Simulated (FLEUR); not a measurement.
A run of FLEUR MaX-R8.1 (later development tree) is set up as follows.

inp.xml

```xml
<?xml version="1.0" encoding="UTF-8" standalone="no"?>
<fleurInput fleurInputVersion="0.39">
   <comment>
      MoPd                                                                                                
   </comment>
   <calculationSetup>
      <cutoffs Kmax="4.1" Gmax="12.7" GmaxXC="12.7" numbands="0"/>
      <scfLoop itmax="80" minDistance="0.0001" maxIterBroyd="30" imix="Anderson" alpha="0.05" precondParam="0.0" spinf="2.0" sdNocoIR="T"/>
      <coreElectrons ctail="F" frcor="F" kcrel="0" coretail_lmax="0"/>
      <xcFunctional name="LibXC" relativisticCorrections="F">
         <LibXCName exchange="mgga_x_scan" correlation="mgga_c_scan"/>
         <AuxGGA exchange="117" correlation="130"/>
      </xcFunctional>
      <magnetism jspins="1"/>
      <soc l_soc="F" theta="0.0" phi="0.0" spav="F"/>
      <expertModes spex="0" secvar="F"/>
      <geometryOptimization l_f="F" forcealpha="1.0" forcemix="BFGS" epsdisp="0.00001" epsforce="0.00001"/>
      <ldaU l_linMix="F" mixParam="0.05" spinf="1.0"/>
   </calculationSetup>
   <cell>
      <bzIntegration valenceElectrons="32.0" mode="hist" fermiSmearingEnergy="0.00183747">
         <kPointListSelection listName="default-1"/>
         <!-- k-points included here -->
         <xi:include xmlns:xi="http://www.w3.org/2001/XInclude" href="kpts.xml"> </xi:include>
      </bzIntegration>
      <!-- symmetry operations included here -->
      <xi:include xmlns:xi="http://www.w3.org/2001/XInclude" href="sym.xml"> </xi:include>
      <bulkLattice scale="1.0">
         <bravaisMatrix>
            <row-1>    2.6223124085656075     1.5139927749759650     8.7773454429579765</row-1>
            <row-2>   -2.6223124085656075     1.5139927749759650     8.7773454429579765</row-2>
            <row-3>    0.0000000000000000    -3.0279855499519299     8.7773454429579765</row-3>
         </bravaisMatrix>
      </bulkLattice>
   </cell>
   <atomSpecies>
      <species name="Palladium (Pd)" element="Pd" atomicNumber="46">
         <mtSphere radius="2.43" gridPoints="803" logIncrement="0.016"/>
         <atomicCutoffs lmax="10" lnonsphr="10"/>
         <electronConfig flipSpins="F">
            <coreConfig>(1s1/2) (2s1/2) (2p1/2) (2p3/2) (3s1/2) (3p1/2) (3p3/2) (3d3/2) (3d5/2)</coreConfig>
            <valenceConfig>(4s1/2) (4p1/2) (4p3/2) (5s1/2) (4d3/2) (4d5/2)</valenceConfig>
            <stateOccupation state="(5s1/2)" spinUp="0.500000" spinDown="0.500000"/>
            <stateOccupation state="(4d3/2)" spinUp="1.800000" spinDown="1.800000"/>
            <stateOccupation state="(4d5/2)" spinUp="2.700000" spinDown="2.700000"/>
         </electronConfig>
         <energyParameters s="5" p="5" d="4" f="4"/>
         <lo type="SCLO" l="0" n="4" eDeriv="0"/>
         <lo type="SCLO" l="1" n="4" eDeriv="0"/>
         <lo type="SCLO" l="1" n="4" eDeriv="1"/>
         <lo type="SCLO" l="2" n="4" eDeriv="2"/>
         <lo type="SCLO" l="3" n="4" eDeriv="2"/>
      </species>
      <species name="Molybdenum (Mo)" element="Mo" atomicNumber="42">
         <mtSphere radius="2.43" gridPoints="803" logIncrement="0.016"/>
         <atomicCutoffs lmax="10" lnonsphr="10"/>
         <electronConfig flipSpins="F">
            <coreConfig>(1s1/2) (2s1/2) (2p1/2) (2p3/2) (3s1/2) (3p1/2) (3p3/2) (3d3/2) (3d5/2)</coreConfig>
            <valenceConfig>(4s1/2) (4p1/2) (4p3/2) (5s1/2) (4d3/2) (4d5/2)</valenceConfig>
            <stateOccupation state="(5s1/2)" spinUp="0.500000" spinDown="0.500000"/>
            <stateOccupation state="(4d3/2)" spinUp="1.000000" spinDown="1.000000"/>
            <stateOccupation state="(4d5/2)" spinUp="1.500000" spinDown="1.500000"/>
         </electronConfig>
         <energyParameters s="5" p="5" d="4" f="4"/>
         <lo type="SCLO" l="0" n="4" eDeriv="0"/>
         <lo type="SCLO" l="1" n="4" eDeriv="0"/>
         <lo type="SCLO" l="1" n="4" eDeriv="1"/>
         <lo type="SCLO" l="2" n="4" eDeriv="2"/>
         <lo type="SCLO" l="3" n="4" eDeriv="2"/>
      </species>
   </atomSpecies>
   <atomGroups>
      <atomGroup species="Palladium (Pd)">
         <relPos label="                   1">1.000/2.000 1.000/2.000 1.000/2.000</relPos>
         <force calculate="T" relaxXYZ="TTT"/>
      </atomGroup>
      <atomGroup species="Molybdenum (Mo)">
         <relPos label="                   2">.0000000000 .0000000000 .0000000000</relPos>
         <force calculate="T" relaxXYZ="TTT"/>
      </atomGroup>
   </atomGroups>
   <output dos="F" band="F" slice="F">
      <checks vchk="F" cdinf="F"/>
      <bandDOS minEnergy="-.5*Htr" maxEnergy="0.5*Htr" sigma="0.015" storeEVData="T"/>
      <vacuumDOS vacdos="F" integ="F" star="F" nstars="0" locx1="0.0" locy1="0.0" locx2="0.0" locy2="0.0" nstm="0" tworkf="0.0"/>
      <unfoldingBand unfoldBand="F" supercellX="1" supercellY="1" supercellZ="1"/>
      <plotting iplot="0" polar="F">
         <plot TwoD="T" vec1="  1.0  0.0  0.0" vec2="  0.0  1.0  0.0" vec3="  0.0  0.0  1.0" zero="  0.0  0.0  0.0" file="plot"/>
      </plotting>
      <chargeDensitySlicing numkpt="0" minEigenval="0.0" maxEigenval="0.0" nnne="0" pallst="F"/>
      <specialOutput eonly="F"/>
      <moessbauerParams electricFieldGradient="T" isomerShift="T" coreHyperfine="T" valenceHyperfine="T"/>
      <magneticCircularDichroism mcd="F" energyLo="-10.0" energyUp="0.0"/>
   </output>
  <!-- We include the file relax.xml here to enable relaxations (see documentation) -->
  <xi:include xmlns:xi="http://www.w3.org/2001/XInclude" href="relax.xml"> <xi:fallback/> </xi:include>
</fleurInput>
```

The input crystal.txt:

```
MoPd
&input cartesian=F /
1.3876679665  0.8011704740  4.6447711807
-1.3876679665  0.8011704740  4.6447711807
0.0000000000  -1.6023409480  4.6447711807
1.8897261246
1.0 1.0 1.0

2
46 0.5000000000  0.5000000000  0.5000000000
42 0.0000000000  0.0000000000  0.0000000000

&kpt div1=11 div2=11 div3=11 gamma=T /
```

The input inp.xml (bands):

```
<?xml version="1.0" encoding="UTF-8" standalone="no"?>
<fleurInput fleurInputVersion="0.39">
   <comment>
      MoPd                                                                                                
   </comment>
   <calculationSetup>
      <cutoffs Kmax="4.1" Gmax="12.7" GmaxXC="12.7" numbands="0"/>
      <scfLoop itmax="80" minDistance="0.0001" maxIterBroyd="30" imix="Anderson" alpha="0.05" precondParam="0.0" spinf="2.0" sdNocoIR="T"/>
      <coreElectrons ctail="F" frcor="F" kcrel="0" coretail_lmax="0"/>
      <xcFunctional name="LibXC" relativisticCorrections="F">
         <LibXCName exchange="mgga_x_scan" correlation="mgga_c_scan"/>
         <AuxGGA exchange="117" correlation="130"/>
      </xcFunctional>
      <magnetism jspins="1"/>
      <soc l_soc="F" theta="0.0" phi="0.0" spav="F"/>
      <expertModes spex="0" secvar="F"/>
      <geometryOptimization l_f="F" forcealpha="1.0" forcemix="BFGS" epsdisp="0.00001" epsforce="0.00001"/>
      <ldaU l_linMix="F" mixParam="0.05" spinf="1.0"/>
   </calculationSetup>
   <cell>
      <bzIntegration valenceElectrons="32.0" mode="hist" fermiSmearingEnergy="0.00183747">
         <kPointListSelection listName="path-1"/>
         <!-- k-points included here -->
         <xi:include xmlns:xi="http://www.w3.org/2001/XInclude" href="kpts.xml"> </xi:include>
      </bzIntegration>
      <!-- symmetry operations included here -->
      <xi:include xmlns:xi="http://www.w3.org/2001/XInclude" href="sym.xml"> </xi:include>
      <bulkLattice scale="1.0">
         <bravaisMatrix>
            <row-1>    2.6223124085656075     1.5139927749759650     8.7773454429579765</row-1>
            <row-2>   -2.6223124085656075     1.5139927749759650     8.7773454429579765</row-2>
            <row-3>    0.0000000000000000    -3.0279855499519299     8.7773454429579765</row-3>
         </bravaisMatrix>
      </bulkLattice>
   </cell>
   <atomSpecies>
      <species name="Palladium (Pd)" element="Pd" atomicNumber="46">
         <mtSphere radius="2.43" gridPoints="803" logIncrement="0.016"/>
         <atomicCutoffs lmax="10" lnonsphr="10"/>
         <electronConfig flipSpins="F">
            <coreConfig>(1s1/2) (2s1/2) (2p1/2) (2p3/2) (3s1/2) (3p1/2) (3p3/2) (3d3/2) (3d5/2)</coreConfig>
            <valenceConfig>(4s1/2) (4p1/2) (4p3/2) (5s1/2) (4d3/2) (4d5/2)</valenceConfig>
            <stateOccupation state="(5s1/2)" spinUp="0.500000" spinDown="0.500000"/>
            <stateOccupation state="(4d3/2)" spinUp="1.800000" spinDown="1.800000"/>
            <stateOccupation state="(4d5/2)" spinUp="2.700000" spinDown="2.700000"/>
         </electronConfig>
         <energyParameters s="5" p="5" d="4" f="4"/>
         <lo type="SCLO" l="0" n="4" eDeriv="0"/>
         <lo type="SCLO" l="1" n="4" eDeriv="0"/>
         <lo type="SCLO" l="1" n="4" eDeriv="1"/>
         <lo type="SCLO" l="2" n="4" eDeriv="2"/>
         <lo type="SCLO" l="3" n="4" eDeriv="2"/>
      </species>
      <species name="Molybdenum (Mo)" element="Mo" atomicNumber="42">
         <mtSphere radius="2.43" gridPoints="803" logIncrement="0.016"/>
         <atomicCutoffs lmax="10" lnonsphr="10"/>
         <electronConfig flipSpins="F">
            <coreConfig>(1s1/2) (2s1/2) (2p1/2) (2p3/2) (3s1/2) (3p1/2) (3p3/2) (3d3/2) (3d5/2)</coreConfig>
            <valenceConfig>(4s1/2) (4p1/2) (4p3/2) (5s1/2) (4d3/2) (4d5/2)</valenceConfig>
            <stateOccupation state="(5s1/2)" spinUp="0.500000" spinDown="0.500000"/>
            <stateOccupation state="(4d3/2)" spinUp="1.000000" spinDown="1.000000"/>
            <stateOccupation state="(4d5/2)" spinUp="1.500000" spinDown="1.500000"/>
         </electronConfig>
         <energyParameters s="5" p="5" d="4" f="4"/>
         <lo type="SCLO" l="0" n="4" eDeriv="0"/>
         <lo type="SCLO" l="1" n="4" eDeriv="0"/>
         <lo type="SCLO" l="1" n="4" eDeriv="1"/>
         <lo type="SCLO" l="2" n="4" eDeriv="2"/>
         <lo type="SCLO" l="3" n="4" eDeriv="2"/>
      </species>
   </atomSpecies>
   <atomGroups>
      <atomGroup species="Palladium (Pd)">
         <relPos label="                   1">1.000/2.000 1.000/2.000 1.000/2.000</relPos>
         <force calculate="T" relaxXYZ="TTT"/>
      </atomGroup>
      <atomGroup species="Molybdenum (Mo)">
         <relPos label="                   2">.0000000000 .0000000000 .0000000000</relPos>
         <force calculate="T" relaxXYZ="TTT"/>
      </atomGroup>
   </atomGroups>
   <output dos="F" band="T" slice="F">
      <checks vchk="F" cdinf="F"/>
      <bandDOS minEnergy="-.5*Htr" maxEnergy="0.5*Htr" sigma="0.015" storeEVData="T"/>
      <vacuumDOS vacdos="F" integ="F" star="F" nstars="0" locx1="0.0" locy1="0.0" locx2="0.0" locy2="0.0" nstm="0" tworkf="0.0"/>
      <unfoldingBand unfoldBand="F" supercellX="1" supercellY="1" supercellZ="1"/>
      <plotting iplot="0" polar="F">
         <plot TwoD="T" vec1="  1.0  0.0  0.0" vec2="  0.0  1.0  0.0" vec3="  0.0  0.0  1.0" zero="  0.0  0.0  0.0" file="plot"/>
      </plotting>
      <chargeDensitySlicing numkpt="0" minEigenval="0.0" maxEigenval="0.0" nnne="0" pallst="F"/>
      <specialOutput eonly="F"/>
      <moessbauerParams electricFieldGradient="T" isomerShift="T" coreHyperfine="T" valenceHyperfine="T"/>
      <magneticCircularDichroism mcd="F" energyLo="-10.0" energyUp="0.0"/>
   </output>
  <!-- We include the file relax.xml here to enable relaxations (see documentation) -->
  <xi:include xmlns:xi="http://www.w3.org/2001/XInclude" href="relax.xml"> <xi:fallback/> </xi:include>
</fleurInput>
```

Potentials or basis: all-electron, FLAPW.

Command:

```console
$ inpgen -f crystal.txt -profile fastHighL
$ # inp.xml edited to the form shown
$ fleur_MPI
$ fleur_MPI   # second run, on inp.xml (bands)
```

(1) Estimate the band gap along the path.

## Answers

(1) none (metal or under the smearing width).

Caveat: the meta-GGA is that of a development version, with a GGA for the radial functions and cores and without core tails.

The SCAN band structure behind this (2 atoms in its input) needed 3.3 min on one thread of Arm Neoverse V2. Command: `inpgen -f crystal.txt -profile fastHighL; fleur_MPI; fleur_MPI (bands)`. The host was shared with other jobs.
